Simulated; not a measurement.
# The first electron to leave Db⁸⁺

Db⁸⁺ stands in [Rn] 5f11. From which sub-shell is an electron easiest to take? Each removal is a run of its own. The parent's configuration is the lowest that an earlier search found at this level.

The numbers are computed with a radial shooting solver on a logarithmic mesh, Libxc functionals (scalar-relativistic Kohn-Sham, LDA (Slater exchange, Perdew-Wang correlation), spin-polarised, spherical densities, finite nucleus; open shells are filled with parallel spins first), except any that are marked as measured or tabulated.

3 further runs of the same task are left out: 3 set aside as unsound or not needed.

**1. The atom as given**

* element: dubnium (Z = 105)
* charge: +8
* electrons: 97
* configuration: [Rn] 5f11
* nuclear rms radius: 5.9599 fm

Outer shells as boxes (Hund's rule):

Db⁸⁺
```
[Rn] core
5f [↑↓][↑↓][↑↓][↑↓][↑ ][↑ ][↑ ]
```

In the logs a row gives level, spin channel, occupation and eigenvalue; Etot, Ekin, Encl (electron-nucleus), Eh (Hartree) and Exc are energies, all in hartree; err is the last residual, it the number of iterations.

**2. The parent, Db⁸⁺**

From an earlier run at this level the parent has E = -39413.004613 hartree and these outer levels (eV):

| level | occupation | energy (eV) |
| --- | --- | --- |
| 5d up | 5 | -304.53 |
| 5d down | 5 | -302.27 |
| 6s up | 1 | -197.73 |
| 6s down | 1 | -196.09 |
| 6p up | 3 | -143.81 |
| 5f up | 7 | -142.78 |
| 6p down | 3 | -142.67 |
| 5f down | 4 | -140.64 |

**3. Remove 5f: [Rn] 5f10**

Input:

```text
Z 105
configuration [Rn] 5f10
relativity scalar-relativistic
functional lda,pw
spin polarised
nucleus finite rms 5.9599 fm
c 137.035999084
```

Standard output:

```text
1s      1   1.0000       -5941.04754375
2s      1   1.0000       -1177.07616388
2p      1   3.0000        -924.26653545
3s      1   1.0000        -313.57940161
3p      1   3.0000        -245.38872253
3d      1   5.0000        -198.01260110
4s      1   1.0000         -90.02422806
4p      1   3.0000         -67.87243516
4d      1   5.0000         -49.82895696
4f      1   7.0000         -32.18722389
5s      1   1.0000         -25.81885427
5p      1   3.0000         -18.53470672
5d      1   5.0000         -12.11614984
5f      1   7.0000          -6.12084203
6s      1   1.0000          -8.05555021
6p      1   3.0000          -6.00062615
1s      2   1.0000       -5941.04761204
2s      2   1.0000       -1177.07393345
2p      2   3.0000        -924.26419049
3s      2   1.0000        -313.54747787
3p      2   3.0000        -245.35457501
3d      2   5.0000        -197.98427658
4s      2   1.0000         -90.00077525
4p      2   3.0000         -67.85056583
4d      2   5.0000         -49.80472185
4f      2   7.0000         -32.15401382
5s      2   1.0000         -25.72852771
5p      2   3.0000         -18.42735314
5d      2   5.0000         -12.00172817
5f      2   3.0000          -6.01186819
6s      2   1.0000          -7.97314165
6p      2   3.0000          -5.94280299
Etot -39407.41618317804
Ekin 49586.11762263748
Encl -102219.64687978118
Eh 13804.924445576016
Exc -578.811371610352
err 1.114639802413686e-08
it 14
```

E − E(parent) = 152.07 eV.

**4. Remove 6p: [Hg] 5f11 6p5**

Changes since step 3:

```diff
@@ -1,3 +1,3 @@
 Z 105
-configuration [Rn] 5f10
+configuration [Hg] 5f11 6p5
 relativity scalar-relativistic
```

Standard output:

```text
1s      1   1.0000       -5940.86296018
2s      1   1.0000       -1176.85946004
2p      1   3.0000        -924.05075123
3s      1   1.0000        -313.32922337
3p      1   3.0000        -245.13824068
3d      1   5.0000        -197.76306433
4s      1   1.0000         -89.78505087
4p      1   3.0000         -67.63588182
4d      1   5.0000         -49.59251872
4f      1   7.0000         -31.94548322
5s      1   1.0000         -25.59205503
5p      1   3.0000         -18.31850998
5d      1   5.0000         -11.91753407
5f      1   7.0000          -5.96011048
6s      1   1.0000          -7.95831975
6p      1   3.0000          -5.93845421
1s      2   1.0000       -5940.85988630
2s      2   1.0000       -1176.85599805
2p      2   3.0000        -924.04664701
3s      2   1.0000        -313.30406458
3p      2   3.0000        -245.11136032
3d      2   5.0000        -197.74052582
4s      2   1.0000         -89.76523325
4p      2   3.0000         -67.61707178
4d      2   5.0000         -49.57185149
4f      2   7.0000         -31.91837521
5s      2   1.0000         -25.52087688
5p      2   3.0000         -18.23444756
5d      2   5.0000         -11.82587580
5f      2   4.0000          -5.86526057
6s      2   1.0000          -7.86903361
6p      2   2.0000          -5.86245547
Etot -39407.45818534226
Ekin 49585.20884362082
Encl -102238.41066640893
Eh 13824.937175458352
Exc -579.1935380124896
err 8.244656461831757e-09
it 14
```

E − E(parent) = 150.93 eV.

**5. Remove 6s: [Xe] 4f14 5d10 5f11 6s1 6p6**

Input:

```text
Z 105
configuration [Xe] 4f14 5d10 5f11 6s1 6p6
relativity scalar-relativistic
functional lda,pw
spin polarised
nucleus finite rms 5.9599 fm
c 137.035999084
```

Standard output:

```text
1s      1   1.0000       -5940.95872849
2s      1   1.0000       -1176.94999010
2p      1   3.0000        -924.14013355
3s      1   1.0000        -313.41819829
3p      1   3.0000        -245.22700593
3d      1   5.0000        -197.85189219
4s      1   1.0000         -89.87453422
4p      1   3.0000         -67.72531701
4d      1   5.0000         -49.68190236
4f      1   7.0000         -32.03469915
5s      1   1.0000         -25.67888096
5p      1   3.0000         -18.40444479
5d      1   5.0000         -12.00117981
5f      1   7.0000          -6.03427010
6s      1   1.0000          -8.01496849
6p      1   3.0000          -5.97775242
1s      2   1.0000       -5940.95286874
2s      2   1.0000       -1176.94519930
2p      2   3.0000        -924.13557294
3s      2   1.0000        -313.39190607
3p      2   3.0000        -245.19912312
3d      2   5.0000        -197.82834690
4s      2   1.0000         -89.85332691
4p      2   3.0000         -67.70487074
4d      2   5.0000         -49.65943148
4f      2   7.0000         -32.00582461
5s      2   1.0000         -25.60502926
5p      2   3.0000         -18.31602019
5d      2   5.0000         -11.90285299
5f      2   4.0000          -5.93251831
6s      2   0.0000          -7.92127742
6p      2   3.0000          -5.90629218
Etot -39405.44852781464
Ekin 49581.160596889255
Encl -102224.56353044038
Eh 13816.98758618164
Exc -579.0331804451457
err 1.0603758448183066e-08
it 14
```

E − E(parent) = 205.61 eV.

**6. Remove 5d: [Xe] 4f14 5d9 5f11 6s2 6p6**

Input:

```text
Z 105
configuration [Xe] 4f14 5d9 5f11 6s2 6p6
relativity scalar-relativistic
functional lda,pw
spin polarised
nucleus finite rms 5.9599 fm
c 137.035999084
```

Standard output:

```text
1s      1   1.0000       -5941.26751611
2s      1   1.0000       -1177.28582368
2p      1   3.0000        -924.47638141
3s      1   1.0000        -313.71823345
3p      1   3.0000        -245.52545809
3d      1   5.0000        -198.15708240
4s      1   1.0000         -90.15467416
4p      1   3.0000         -68.00147144
4d      1   5.0000         -49.95799432
4f      1   7.0000         -32.31002980
5s      1   1.0000         -25.92056134
5p      1   3.0000         -18.62333212
5d      1   5.0000         -12.19040770
5f      1   7.0000          -6.17263005
6s      1   1.0000          -8.07843277
6p      1   3.0000          -6.01413086
1s      2   1.0000       -5941.26699026
2s      2   1.0000       -1177.27313574
2p      2   3.0000        -924.46439484
3s      2   1.0000        -313.68734643
3p      2   3.0000        -245.49265240
3d      2   5.0000        -198.12627651
4s      2   1.0000         -90.12581536
4p      2   3.0000         -67.97412754
4d      2   5.0000         -49.92736029
4f      2   7.0000         -32.27260220
5s      2   1.0000         -25.81711730
5p      2   3.0000         -18.50416292
5d      2   4.0000         -12.06775584
5f      2   4.0000          -6.06169300
6s      2   1.0000          -8.00342442
6p      2   3.0000          -5.96339492
Etot -39401.43438177046
Ekin 49579.801585996545
Encl -102196.91734081495
Eh 13794.231856728518
Exc -578.5504836805696
err 9.786128610478306e-09
it 14
```

E − E(parent) = 314.84 eV.

**7. All runs together**

```csv
case,final configuration,Δ-SCF (eV),−ε of the level emptied (eV)
remove 6p,[Hg] 5f11 6p5,150.93,142.67
remove 5f,[Rn] 5f10,152.07,140.64
remove 6s,[Xe] 4f14 5d10 5f11 6s1 6p6,205.61,196.09
remove 5d,[Xe] 4f14 5d9 5f11 6s2 6p6,314.84,302.27
```

What this shows: The 6p electron leaves first, at 150.93 eV; the next cheapest, 5f, costs 152.07 eV. The highest eigenvalue of the parent belongs to 5f down, so the eigenvalues alone would have pointed elsewhere. NIST lists 145 eV (theoretical); its ground configuration differs from the one found lowest here for the ion. Open shells are spherical and high-spin; term and fine-structure splittings are not resolved. Spin-orbit splitting is averaged out at the scalar-relativistic level.

Cost: 5 timed runs behind this took 0.3 s of wall time each, on one thread (processor not recorded).
